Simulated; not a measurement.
# Na3Cl2: candidate structures

Which of 2 starting structures gives the lowest energy for Na3Cl2? Each is relaxed alike.

Computed with an electronic-structure code (DFT PBE, scalar-relativistic, plane waves, PAW, unless a step's input says otherwise).

1 further run of the same task is left out (it didn't finish).

## 1. The system as given

It takes space group Cmmm (No. 65, orthorhombic). Conventional cell: a = 3.520 Å, b = 20.341 Å, c = 3.528 Å, α = 90.00°, β = 90.00°, γ = 90.00°. Around Na (site symmetry mmm) lie 8 Cl at 3.05 Å and 6 Na at 3.44 to 3.53 Å. Na (site symmetry m2m) has 4 Cl at 3.00 Å and 5 Na at 3.44 to 3.53 Å as nearest neighbours. Cl (site symmetry m2m) is surrounded by 8 Na at 3.00 to 3.05 Å.

Coordinates:

```cif
data_structure
_symmetry_space_group_name_H-M 'P 1'
_symmetry_Int_Tables_number 1
_cell_length_a 10.3214
_cell_length_b 10.3214
_cell_length_c 3.5276
_cell_angle_alpha 90.000
_cell_angle_beta 90.000
_cell_angle_gamma 160.365
_cell_volume 126.28
loop_
_atom_site_label
_atom_site_type_symbol
_atom_site_fract_x
_atom_site_fract_y
_atom_site_fract_z
_atom_site_occupancy
Na1 Na 0.50000 0.50000 0.00000 1
Na2 Na 0.33101 0.66899 0.00000 1
Na3 Na 0.66899 0.33101 0.00000 1
Cl1 Cl 0.91340 0.08660 0.50000 1
Cl2 Cl 0.08660 0.91340 0.50000 1
```

This is candidate A: structure listed in a database for this formula (Cmmm, No. 65).

## 2. A first look at the start (candidate A)

input.yaml reads:

```yaml
crystal:
  lattice:
    - [1.759951, -10.170256, 0.0]
    - [1.759951, 10.170256, 0.0]
    - [0.0, 0.0, 3.527636]
  atoms:
    - { symbol: Na, position: [0.5, 0.5, 0.0] }
    - { symbol: Na, position: [0.331011, 0.668989, 0.0] }
    - { symbol: Na, position: [0.668989, 0.331011, 0.0] }
    - { symbol: Cl, position: [0.913402, 0.086598, 0.5] }
    - { symbol: Cl, position: [0.086598, 0.913402, 0.5] }
basis:
  ecutwfc: 420
kpoints:
  mp_grid: { grid: [6, 6, 6] }
hamiltonian:
  xc: pbe
scf:
  occupations: { method: gaussian, width: 0.1 }
  lower_state_search: "off"
output:
  forces: true
  stress: true
  eigenvalues: true
```

Started as:

```console
> dft run input.yaml --threads 1 --pin off --max-ram 2560MiB --backend cpu --events-out ev --progress --plain --runs-dir out
```

Output (excerpt; [...] marks lines left out):

```text
[...]
SCF converged after 10 iterations
Free energy (F): -6624.680827 eV
[...]
E sigma→0 (E₀):  -6624.675767 eV
Entropy (-TS):   -0.010119 eV (-2.024 meV/atom)
Fermi energy:    4.397586 eV
[...]
--- Forces (eV/Å), atoms counted from 1 ---
  atom   1  Na     0.00000000     0.00000000     0.00000000
  atom   2  Na     0.00000000    -0.00613997     0.00000000
  atom   3  Na     0.00000000     0.00613997     0.00000000
  atom   4  Cl     0.00000000    -0.01102777     0.00000000
  atom   5  Cl     0.00000000     0.01102777     0.00000000
[...]
--- Stress (GPa, compression-positive) ---
        0.158563       0.000000       0.000000
        0.000000       0.130526       0.000000
        0.000000       0.000000      -0.109876
  P = ⅓ Tr σ = 0.0597 GPa (0.597 kbar)
--- Band table (eV; the first three rows and the last of 52) ---
  k-point 0: bands = ["-49.3586", "-48.9261", "-48.9255", "-21.2797", "-21.2546", "-21.2543", "-20.8461", "-20.8325", "-20.8316", "-20.8306", "-20.8298", "-20.8292", "-12.4046", "-12.2346", "-1.6188", "-0.4291", "0.3945", "0.4122", "0.5096", "0.5264", "2.6743", "5.9527", "6.1053", [...]
[...]
```

It took 9.3 s on 1 thread of Arm Neoverse V1, shared host; peak memory 0.4 GiB.

From the probe: pressure 0.1 GPa, largest force 0.01 eV/Å, gap on this mesh none (metal). The gap decides the next run's mesh: 12×12×12 points.

## 3. Full relaxation (candidate A)

Edit input.yaml of step 2 so:

```diff
@@ -14,3 +14,3 @@
 kpoints:
-  mp_grid: { grid: [6, 6, 6] }
+  mp_grid: { grid: [12, 12, 12] }
 hamiltonian:
@@ -19,3 +19,2 @@
   occupations: { method: gaussian, width: 0.1 }
-  lower_state_search: "off"
 output:
@@ -24 +23,6 @@
   eigenvalues: true
+relax:
+  adjacent_minimum: "off"
+  f_tol: 0.01
+  max_steps: 80
+  cell: { stress_tol: 0.05 }
```

Started as:

```console
> dft run input.yaml --threads 1 --pin off --max-ram 2560MiB --backend cpu --events-out ev --progress --plain --runs-dir out
```

Output:

```text
Warning: RAYON_NUM_THREADS=1 ignored (pool sized by the plan → 1); use --threads N
basis.fft_grid_basis auto: the FFT boxes are laid along the combinations [[1, 1, 0], [0, 1, 0], [0, 0, 1]] of the cell's own vectors, 3.520, 10.321 and 3.528 Å long. The dense box has 24×72×24 points. Along the cell's own vectors, as sized, it would have 72×72×24, 3.00 times as many. Of the 8 symmetry operations that the crystal satisfies within crystal.symmetry.tolerance (time reversal apart; of a slab, those that keep its plane) the dense box along the cell's own vectors carries 8, and the one as laid loses 4 of those. basis.fft_grid_basis: typed keeps the cell's own vectors: state it where this run's energies or levels are differenced outside the engine with another run's, or held beside a run that keeps those vectors.
Engine: dft, aarch64-unknown-linux-gnu
Pseudopotentials: kind: paw
Pseudopotential: Na, paw, valence charge 9, recommended cutoff 420 eV (normal), Na.paw
Pseudopotential: Cl, paw, valence charge 7, recommended cutoff 420 eV (normal), Cl.paw
Functional definition: PBE
  parameter kappa = 0.804
  parameter beta = 0.06672455060314922
  exchange = pbe_x(kappa = kappa, mu = beta*pi^2/3)
  correlation = pbe_c(beta = beta)
Crystal: 5 atoms, lattice volume = 126.283 Å³
Basis set: ecut = 420 eV, 2443 PW (Γ), FFT grids on a1+a2, a2, a3, exchange–correlation on 48×144×48 points (8 copies of the dense FFT grid, shifted against one another)
Bands: 26, of which v1, the nominal top of the filled ones, is band 21 counted from 1 (20 counted from 0)
Symmetry: 8 space group operations
Space group: Cmmm (ITA 65), of the structure as read, at distance tolerance 5.0e-5 Å
k-points: 301 of 1728
Non-local potential: Na, projectors of the file, l = 0: 3, l = 1: 2, l = 2: 1
Non-local potential: Cl, projectors of the file, l = 0: 2, l = 1: 2, l = 2: 2
PAW form: soft (Blöchl's): semilocal exchange-correlation on the pseudo side does not see the compensation charge
PAW one-centre angular grid: Na, 110 points (default); XC on 64 Gauss nodes
PAW one-centre angular grid: Cl, 110 points (default); XC on 64 Gauss nodes
Initial density: superposition of atomic densities (neutral atoms: chi_scale 0, normalization atom), corrected by the library's trained network
Initial wavefunctions: pseudopotential atomic-orbital guess
Functional: x = pbe(κ = 0.804, μ = 0.2195149727645171), c = pbe(β = 0.06672455060314922)
SCF iter   1: F=—  HF=-6624.701400 eV  |F-HF|=—  |Δ(HF+E_count)|=         —  Δρ=1.97e-3  dr2=2.37e-2  ethr=1.77e-3  ⟨swp⟩=6.1  Hψ=32709  notcnv=0
preconditioner: auto → Kerker (q_TF=auto, 2.262 Å⁻¹)  [metal: Δε(μ)=0.017 eV  Ē_g=8.216 eV  σ=0.100 eV  W_gap=0.09  n_scr=24 (ndim 8)  ℏωp=11.9 eV  f_vac=0.001  D(μ)=0.73/eV (n_scr^D=2)]
SCF iter   2: F=—  HF=-6624.696304 eV  |F-HF|=—  |Δ(HF+E_count)|=   5.10e-3  Δρ=1.27e-3  dr2=1.60e-2  ethr=5.77e-5  ⟨swp⟩=1.9  Hψ=10882  notcnv=0
SCF iter   3: F=—  HF=-6624.693604 eV  |F-HF|=—  |Δ(HF+E_count)|=   2.70e-3  Δρ=7.74e-4  dr2=4.55e-3  ethr=3.90e-5  ⟨swp⟩=2.0  Hψ=9054  notcnv=0
SCF iter   4: F=—  HF=-6624.692612 eV  |F-HF|=—  |Δ(HF+E_count)|=   9.92e-4  Δρ=3.84e-4  dr2=1.68e-3  ethr=1.11e-5  ⟨swp⟩=1.3  Hψ=8839  notcnv=0
SCF iter   5: F=—  HF=-6624.692288 eV  |F-HF|=—  |Δ(HF+E_count)|=   3.24e-4  Δρ=2.54e-4  dr2=6.46e-4  ethr=4.11e-6  ⟨swp⟩=1.6  Hψ=7693  notcnv=0
SCF iter   6: F=—  HF=-6624.692165 eV  |F-HF|=—  |Δ(HF+E_count)|=   1.22e-4  Δρ=1.85e-4  dr2=2.10e-4  ethr=1.57e-6  ⟨swp⟩=2.6  Hψ=11856  notcnv=0
SCF iter   7: F=—  HF=-6624.692103 eV  |F-HF|=—  |Δ(HF+E_count)|=   6.20e-5  Δρ=7.84e-5  dr2=4.29e-5  ethr=5.12e-7  ⟨swp⟩=2.8  Hψ=12770  notcnv=0
SCF iter   8: F=—  HF=-6624.692119 eV  |F-HF|=—  |Δ(HF+E_count)|=   1.55e-5  Δρ=4.13e-5  dr2=4.01e-6  ethr=1.05e-7  ⟨swp⟩=2.2  Hψ=9871  notcnv=0  defer=212
SCF iter   9: F=—  HF=-6624.692119 eV  |F-HF|=—  |Δ(HF+E_count)|=   3.15e-7  Δρ=1.37e-5  dr2=3.47e-7  ethr=9.78e-9  ⟨swp⟩=2.3  Hψ=11079  notcnv=0  defer=224
SCF iter  10: F=-6624.692119 eV  HF=-6624.692119 eV  |F-HF|=2.65e-8  |Δ(HF+E_count)|=   5.04e-9  Δρ=6.59e-6  dr2=5.72e-8  ethr=2.44e-10  ⟨swp⟩=8.6  Hψ=34013  notcnv=0
SCF 1 converged in 10 iterations: F = -6624.692119 eV  dr2 = 5.72e-8
relax step   1: F+E_penalty+E_count = -6624.69211851 eV  Δ(F+E_penalty+E_count) = +0.000e0 eV  max|allowed force component| = 1.017e-2 eV/Å  Δτ_max = 0.0000 Å  P = +0.052 GPa  Ω = 126.283 Å³  (10 SCF iters, dr2 threshold 1.00e-7 eV, accepted)
Crystal: 5 atoms, lattice volume = 126.705 Å³
Basis set: ecut = 420 eV, 2473 PW (Γ), FFT grids on a1+a2, a2, a3, exchange–correlation on 48×144×48 points (8 copies of the dense FFT grid, shifted against one another)
Initial density: handed on by an earlier stage of this run
Initial wavefunctions: those handed on with the density
iter 1 solved again at ethr=2.57e-6 eV; its pass at ethr=3.10e-3 eV (dr2=1.05e-3 eV) is discarded
SCF iter   1: F=—  HF=-6624.693153 eV  |F-HF|=—  |Δ(HF+E_count)|=         —  Δρ=1.08e-3  dr2=1.06e-3  ethr=2.57e-6  ⟨swp⟩=2.1  Hψ=39549  notcnv=0
preconditioner: auto → Kerker (q_TF=auto, 2.261 Å⁻¹)  [metal: Δε(μ)=0.029 eV  Ē_g=8.175 eV  σ=0.100 eV  W_gap=0.16  n_scr=24 (ndim 8)  ℏωp=11.9 eV  f_vac=0.001  D(μ)=0.74/eV (n_scr^D=2)]
SCF iter   2: F=—  HF=-6624.692879 eV  |F-HF|=—  |Δ(HF+E_count)|=   2.74e-4  Δρ=5.96e-4  dr2=3.91e-4  ethr=2.57e-6  ⟨swp⟩=1.0  Hψ=7826  notcnv=0
SCF iter   3: F=—  HF=-6624.692712 eV  |F-HF|=—  |Δ(HF+E_count)|=   1.67e-4  Δρ=8.43e-5  dr2=4.82e-5  ethr=9.53e-7  ⟨swp⟩=2.0  Hψ=11060  notcnv=0
SCF iter   4: F=—  HF=-6624.692713 eV  |F-HF|=—  |Δ(HF+E_count)|=   1.13e-6  Δρ=5.10e-5  dr2=2.10e-5  ethr=1.17e-7  ⟨swp⟩=1.8  Hψ=9264  notcnv=0
SCF iter   5: F=—  HF=-6624.692708 eV  |F-HF|=—  |Δ(HF+E_count)|=   5.01e-6  Δρ=3.15e-5  dr2=9.16e-6  ethr=5.12e-8  ⟨swp⟩=1.8  Hψ=8926  notcnv=0
SCF iter   6: F=—  HF=-6624.692707 eV  |F-HF|=—  |Δ(HF+E_count)|=   1.73e-6  Δρ=1.87e-5  dr2=4.08e-6  ethr=2.24e-8  ⟨swp⟩=1.9  Hψ=11110  notcnv=0
SCF iter   7: F=—  HF=-6624.692706 eV  |F-HF|=—  |Δ(HF+E_count)|=   1.11e-6  Δρ=1.03e-5  dr2=9.71e-7  ethr=9.96e-9  ⟨swp⟩=2.1  Hψ=10498  notcnv=0
SCF iter   8: F=—  HF=-6624.692705 eV  |F-HF|=—  |Δ(HF+E_count)|=   2.38e-7  Δρ=5.01e-6  dr2=1.42e-7  ethr=2.37e-9  ⟨swp⟩=1.8  Hψ=8940  notcnv=0
SCF iter   9: F=-6624.692705 eV  HF=-6624.692705 eV  |F-HF|=1.01e-9  |Δ(HF+E_count)|=   7.79e-9  Δρ=1.85e-6  dr2=9.94e-9  ethr=1.58e-10  ⟨swp⟩=4.7  Hψ=25913  notcnv=0
SCF 2 converged in 9 iterations: F = -6624.692705 eV  dr2 = 9.94e-9
relax step   2: F+E_penalty+E_count = -6624.69270532 eV  Δ(F+E_penalty+E_count) = -5.868e-4 eV  max|allowed force component| = 1.109e-2 eV/Å  Δτ_max = 0.0124 Å  P = +0.026 GPa  Ω = 126.705 Å³  energy of the carried Pulay correction = -8.018e-6 eV  (9 SCF iters, dr2 threshold 6.47e-8 eV, accepted)
Crystal: 5 atoms, lattice volume = 126.714 Å³
Basis set: ecut = 420 eV, 2465 PW (Γ), FFT grids on a1+a2, a2, a3, exchange–correlation on 48×144×48 points (8 copies of the dense FFT grid, shifted against one another)
iter 1 solved again at ethr=1.92e-7 eV; its pass at ethr=3.10e-3 eV (dr2=7.88e-5 eV) is discarded
SCF iter   1: F=—  HF=-6624.692781 eV  |F-HF|=—  |Δ(HF+E_count)|=         —  Δρ=3.05e-4  dr2=8.02e-5  ethr=1.92e-7  ⟨swp⟩=2.2  Hψ=38446  notcnv=0
preconditioner: auto → Kerker (q_TF=auto, 2.261 Å⁻¹)  [metal: Δε(μ)=0.003 eV  Ē_g=8.162 eV  σ=0.100 eV  W_gap=0.02  n_scr=24 (ndim 8)  ℏωp=11.9 eV  f_vac=0.001  D(μ)=0.74/eV (n_scr^D=2)]
SCF iter   2: F=—  HF=-6624.692782 eV  |F-HF|=—  |Δ(HF+E_count)|=   9.96e-7  Δρ=1.68e-4  dr2=2.84e-5  ethr=1.92e-7  ⟨swp⟩=1.0  Hψ=7826  notcnv=0
SCF iter   3: F=—  HF=-6624.692770 eV  |F-HF|=—  |Δ(HF+E_count)|=   1.21e-5  Δρ=2.01e-5  dr2=1.41e-6  ethr=6.92e-8  ⟨swp⟩=2.0  Hψ=11367  notcnv=0
SCF iter   4: F=—  HF=-6624.692770 eV  |F-HF|=—  |Δ(HF+E_count)|=   5.82e-8  Δρ=9.60e-6  dr2=2.88e-7  ethr=3.43e-9  ⟨swp⟩=2.6  Hψ=12167  notcnv=0
SCF iter   5: F=—  HF=-6624.692770 eV  |F-HF|=—  |Δ(HF+E_count)|=   5.12e-8  Δρ=4.74e-6  dr2=4.85e-8  ethr=7.03e-10  ⟨swp⟩=2.4  Hψ=12819  notcnv=0
SCF iter   6: F=—  HF=-6624.692770 eV  |F-HF|=—  |Δ(HF+E_count)|=   6.28e-9  Δρ=1.94e-6  dr2=1.13e-8  ethr=2.53e-11  ⟨swp⟩=4.1  Hψ=26935  notcnv=0
SCF iter   7: F=-6624.692770 eV  HF=-6624.692770 eV  |F-HF|=1.56e-9  |Δ(HF+E_count)|=  4.20e-10  Δρ=5.03e-7  dr2=2.37e-9  ethr=2.53e-11  ⟨swp⟩=4.0  Hψ=23184  notcnv=0
SCF 3 converged in 7 iterations: F = -6624.692770 eV  dr2 = 2.37e-9
relax step   3: F+E_penalty+E_count = -6624.69276985 eV  Δ(F+E_penalty+E_count) = -6.453e-5 eV  max|allowed force component| = 2.699e-3 eV/Å  Δτ_max = 0.0036 Å  P = +0.014 GPa  Ω = 126.714 Å³  energy of the carried Pulay correction = -8.184e-6 eV  (7 SCF iters, dr2 threshold 1.04e-8 eV, accepted)
Initial wavefunctions: pseudopotential atomic-orbital guess (no wavefunctions were taken with the density)
iter 1 solved again at ethr=5.06e-7 eV; its pass at ethr=3.10e-3 eV (dr2=2.08e-4 eV) is discarded
SCF iter   1: F=—  HF=-6624.692101 eV  |F-HF|=—  |Δ(HF+E_count)|=         —  Δρ=1.47e-4  dr2=5.89e-7  ethr=5.06e-7  ⟨swp⟩=3.1  Hψ=51468  notcnv=0
SCF iter   2: F=—  HF=-6624.692606 eV  |F-HF|=—  |Δ(HF+E_count)|=   5.04e-4  Δρ=7.41e-5  dr2=1.49e-7  ethr=1.44e-9  ⟨swp⟩=2.0  Hψ=13115  notcnv=0
SCF iter   3: F=—  HF=-6624.692777 eV  |F-HF|=—  |Δ(HF+E_count)|=   1.71e-4  Δρ=3.34e-6  dr2=2.78e-9  ethr=3.63e-10  ⟨swp⟩=2.0  Hψ=13000  notcnv=0
SCF iter   4: F=—  HF=-6624.692777 eV  |F-HF|=—  |Δ(HF+E_count)|=   2.73e-7  Δρ=5.40e-7  dr2=1.07e-9  ethr=6.77e-12  ⟨swp⟩=2.0  Hψ=13335  notcnv=0
SCF iter   5: F=—  HF=-6624.692777 eV  |F-HF|=—  |Δ(HF+E_count)|=   1.25e-9  Δρ=2.37e-7  dr2=6.16e-10  ethr=2.62e-12  ⟨swp⟩=2.0  Hψ=9319  notcnv=0
SCF iter   6: F=—  HF=-6624.692777 eV  |F-HF|=—  |Δ(HF+E_count)|=  7.55e-11  Δρ=1.90e-7  dr2=2.36e-10  ethr=1.50e-12  ⟨swp⟩=2.0  Hψ=9339  notcnv=0
SCF iter   7: F=—  HF=-6624.692777 eV  |F-HF|=—  |Δ(HF+E_count)|=  7.28e-12  Δρ=1.01e-7  dr2=5.61e-11  ethr=1.00e-12  ⟨swp⟩=2.2  Hψ=9530  notcnv=0
SCF iter   8: F=-6624.692777 eV  HF=-6624.692777 eV  |F-HF|=1.82e-12  |Δ(HF+E_count)|=  7.28e-12  Δρ=7.55e-8  dr2=1.08e-11  ethr=1.00e-12  ⟨swp⟩=4.0  Hψ=23233  notcnv=0
SCF 4 converged in 8 iterations: F = -6624.692777 eV  dr2 = 1.08e-11
relax step   4: F+E_penalty+E_count = -6624.69277678 eV  Δ(F+E_penalty+E_count) = -6.924e-6 eV  max|allowed force component| = 2.697e-3 eV/Å  Δτ_max = 0.0000 Å  P = +0.014 GPa  Ω = 126.714 Å³  stress off target by 1.73e-2 GPa  SCF on the basis re-selected at this cell (its energy is not comparable with the rows above)  (8 SCF iters)
basis re-selected at this cell: Δ(F+E_penalty+E_count) = -6.924e-6 eV, ΔP = -0.000 GPa vs the last step (what re-selecting the basis moved, of the pressure what is left beyond the Pulay correction that the steps carried, after the strain that the cell walked since its last selection, with what the two solves' SCF thresholds leave and, on support functions, any second-order correction that the steps lacked; it is no measure of the basis error at this ecutwfc). This SCF's stress stands 1.73e-2 GPa from its target on what of the cell is left free (relax.cell.stress_tol is 5.00e-2 GPa) and its largest allowed force component is 2.70e-3 eV/Å (relax.f_tol is 1.00e-2 eV/Å): within both
SCF converged after 8 iterations
Free energy (F): -6624.692777 eV
Harris-Foulkes:  -6624.692777 eV  (|F-HF|=1.82e-12)
Internal energy: -6624.689073 eV  (E = F + TS)
E sigma→0 (E₀):  -6624.690925 eV
Entropy (-TS):   -0.003704 eV (-0.741 meV/atom)
Fermi energy:    4.638427 eV
--- Per-component energies (eV) ---
  E_band       = -723.874509
  E_kinetic    = 685.495784
  E_local      = -4737.153316  (includes V_loc(G=0)·N_el)
  E_nonlocal   = 401.981583
  E_hartree    = 1717.450497
  E_xc         = -332.196038
  E_vxc        = -395.634722  (∫ρ·V_xc dr)
  E_paw        = -2108.107072  (= ΣΔE_a)
  E_vpaw       = -113.464966  (= ΣTr[D̂ρ^β])
  E_aug_tail   = 0.000104  (compensation charges beyond the density's cutoff)
  E_ewald      = -2252.160615
  E_smearing   = -0.003704  (= −TS)
  E_closure    = 0.000000  (closes the sum)
  Σ components = -6624.692777   (vs F -6624.692777, Δ=0.00e0)
--- Forces (eV/Å), atoms counted from 1 ---
  atom   1  Na     0.00000000     0.00000000     0.00000000
  atom   2  Na     0.00000000     0.00269736     0.00000000
  atom   3  Na     0.00000000    -0.00269736     0.00000000
  atom   4  Cl     0.00000000    -0.00219841     0.00000000
  atom   5  Cl     0.00000000     0.00219841     0.00000000
  max |Σ_I F_I| component: 0.00e0 eV/Å
--- Stress (GPa, compression-positive) ---
        0.010541       0.000000       0.000000
        0.000000       0.013343       0.000000
        0.000000       0.000000       0.017258
  P = ⅓ Tr σ = 0.0137 GPa (0.137 kbar)
--- Band table (eV; the first three rows and the last of 301) ---
  k-point 0: bands = ["-49.3780", "-48.9606", "-48.9601", "-21.2987", "-21.2743", "-21.2737", "-20.8789", "-20.8669", "-20.8656", "-20.8655", "-20.8645", "-20.8643", "-12.4264", "-12.2565", "-1.6415", "-0.4554", "0.3735", "0.3966", "0.4882", "0.5110", "2.6520", "5.9249", "6.0485", "8.4542", "9.6168", "9.7045"]
  k-point 1: bands = ["-49.3779", "-48.9605", "-48.9600", "-21.2983", "-21.2767", "-21.2735", "-20.8786", "-20.8680", "-20.8669", "-20.8667", "-20.8650", "-20.8643", "-12.4062", "-12.2388", "-1.6038", "-0.4318", "0.1771", "0.3304", "0.3885", "0.5037", "2.7567", "6.0905", "6.1808", "8.5783", "9.6689", "9.7394"]
  k-point 2: bands = ["-49.3776", "-48.9602", "-48.9597", "-21.2972", "-21.2833", "-21.2729", "-20.8778", "-20.8744", "-20.8733", "-20.8661", "-20.8642", "-20.8637", "-12.3499", "-12.1897", "-1.4977", "-0.3809", "-0.3403", "-0.0992", "0.4299", "0.5467", "3.0312", "6.4805", "6.5048", "8.9045", "9.3805", "9.8654"]
  k-point 300: bands = ["-49.3766", "-48.9592", "-48.9586", "-21.3103", "-21.2928", "-21.2705", "-20.9016", "-20.8997", "-20.8731", "-20.8637", "-20.8614", "-20.8614", "-12.1037", "-11.9760", "-1.9038", "-1.5802", "-0.9767", "-0.0506", "0.6082", "0.7325", "5.3201", "5.8101", "6.8336", "7.7763", "9.2343", "10.2107"]
--- Relaxed structure (3 steps of the walk, 3 accepted, 1 SCFs on fresh bases) ---
  F+E_penalty+E_count = -6624.69277678 eV   max|allowed force component| = 2.697e-3 eV/Å   (the final SCF, on the basis selected at the relaxed cell)
  cell:  # Å, volume = 126.7138 Å³
    - [1.7636726751032283, -10.212952487905659, 0.0]
    - [1.7636726751032283, 10.212952487905659, 0.0]
    - [0.0, 0.0, 3.5174232244359422]
  atoms:
    - { symbol: Na, position: [0.5, 0.5, 0.0] }
    - { symbol: Na, position: [0.33144192032628517, 0.6685580796737148, 0.0] }
    - { symbol: Na, position: [0.6685580796737148, 0.33144192032628517, 0.0] }
    - { symbol: Cl, position: [0.9137556688892672, 0.08624433111073287, 0.5] }
    - { symbol: Cl, position: [0.08624433111073287, 0.9137556688892672, 0.5] }
```

It took 3.6 min on 1 thread of Arm Neoverse V1, shared host; peak memory 0.9 GiB.

Relaxation path:

```
step  energy from step 1 (eV/cell)  largest force component (eV/Å)  pressure (GPa)  volume (Å³)
   1                        0.0000                          0.0102            0.05       126.28
   2                       -0.0006                          0.0111            0.03       126.71
   3                       -0.0007                          0.0027            0.01       126.71
   4                       -0.0007                          0.0027            0.01       126.71
```

Step 1 is the start. Step 4 repeats the geometry before it on a plane-wave basis chosen anew for that cell, so its energy need not be comparable with the rows above.

Lengths and angles in the start's conventional setting:

|  | before | after | change |
| --- | --- | --- | --- |
| a (Å) | 3.520 | 3.527 | +0.2 % |
| b (Å) | 20.341 | 20.426 | +0.4 % |
| c (Å) | 3.528 | 3.517 | -0.3 % |
| volume (Å³/atom) | 25.26 | 25.34 | +0.3 % |
| shortest distance (Å) | 3.003 | 3.005 | +0.1 % |
| space group (0.01 Å) | Cmmm | Cmmm | same |

Forces and stress were held to the start's 8 operations: a distortion of lower symmetry was not tested.

## 4. The same system, input altered

input.yaml reads:

```yaml
crystal:
  lattice:
    - [1.7636726751, -10.2129524879, 0.0]
    - [1.7636726751, 10.2129524879, 0.0]
    - [0.0, 0.0, 3.5174232244]
  atoms:
    - { symbol: Na, position: [0.5, 0.5, 0.0], spin: 2.0 }
    - { symbol: Na, position: [0.3314419203, 0.6685580797, 0.0] }
    - { symbol: Na, position: [0.6685580797, 0.3314419203, 0.0] }
    - { symbol: Cl, position: [0.9137556689, 0.0862443311, 0.5] }
    - { symbol: Cl, position: [0.0862443311, 0.9137556689, 0.5] }
basis:
  ecutwfc: 420
kpoints:
  mp_grid: { grid: [12, 12, 12] }
hamiltonian:
  xc: pbe
scf:
  occupations: { method: gaussian, width: 0.1 }
  max_iter: 80
output:
  forces: true
  eigenvalues: true
  stress: true
```

Started as:

```console
> dft run input.yaml --threads 1 --pin off --max-ram 2560MiB --backend cpu --events-out ev --progress --plain --runs-dir out
```

Output:

```text
Error: inconsistent input (magnetization.spin_polarized): false but per-atom `spin:`, `per_species`, `initial_magnetization`, `magnetic_field`, or `spin_locking` is set
```

It took 0.03 s on 1 thread of Arm Neoverse V1, shared host; peak memory 0.03 GiB.

## 5. Reading the log

The run ended at the input check. Its message: «inconsistent input (magnetization.spin_polarized): false but per-atom `spin:`, `per_species`, `initial_magnetization`, `magnetic_field`, or `spin_locking` is set»

Moments need two spin channels, and the input asks for one.

Fix: switch spin polarisation on, or remove the moments.

## 6. Candidate B: structure listed in a database for this formula (P4/m, No. 83)

The structure is tetragonal, space group P4/m (No. 83). Conventional cell: a = 8.091 Å, b = 8.091 Å, c = 3.705 Å, α = 90.00°, β = 90.00°, γ = 90.00°. Around Na (site symmetry m) lie 6 Cl at 2.95 to 3.23 Å and 4 Na at 3.36 to 3.42 Å. Around Na (site symmetry 4/m) lie 8 Cl at 3.13 Å and 4 Na at 3.42 Å. Na (site symmetry 4/m) is surrounded by 10 Na at 3.36 to 3.71 Å and 4 Cl at 3.66 Å. Cl (site symmetry m) is surrounded by 9 Na at 2.95 to 3.66 Å.

```cif
data_structure
_symmetry_space_group_name_H-M 'P 1'
_symmetry_Int_Tables_number 1
_cell_length_a 8.0912
_cell_length_b 8.0912
_cell_length_c 3.7054
_cell_angle_alpha 90.000
_cell_angle_beta 90.000
_cell_angle_gamma 90.000
_cell_volume 242.58
loop_
_atom_site_label
_atom_site_type_symbol
_atom_site_fract_x
_atom_site_fract_y
_atom_site_fract_z
_atom_site_occupancy
Na1 Na 0.88510 0.32611 0.50000 1
Na2 Na 0.11490 0.67389 0.50000 1
Na3 Na 0.67389 0.88510 0.50000 1
Na4 Na 0.32611 0.11490 0.50000 1
Na5 Na 0.50000 0.50000 0.50000 1
Na6 Na 0.00000 0.00000 0.00000 1
Cl1 Cl 0.79749 0.59542 0.00000 1
Cl2 Cl 0.20251 0.40458 0.00000 1
Cl3 Cl 0.40458 0.79749 0.00000 1
Cl4 Cl 0.59542 0.20251 0.00000 1
```

(Part 1 of 2 ends here.)
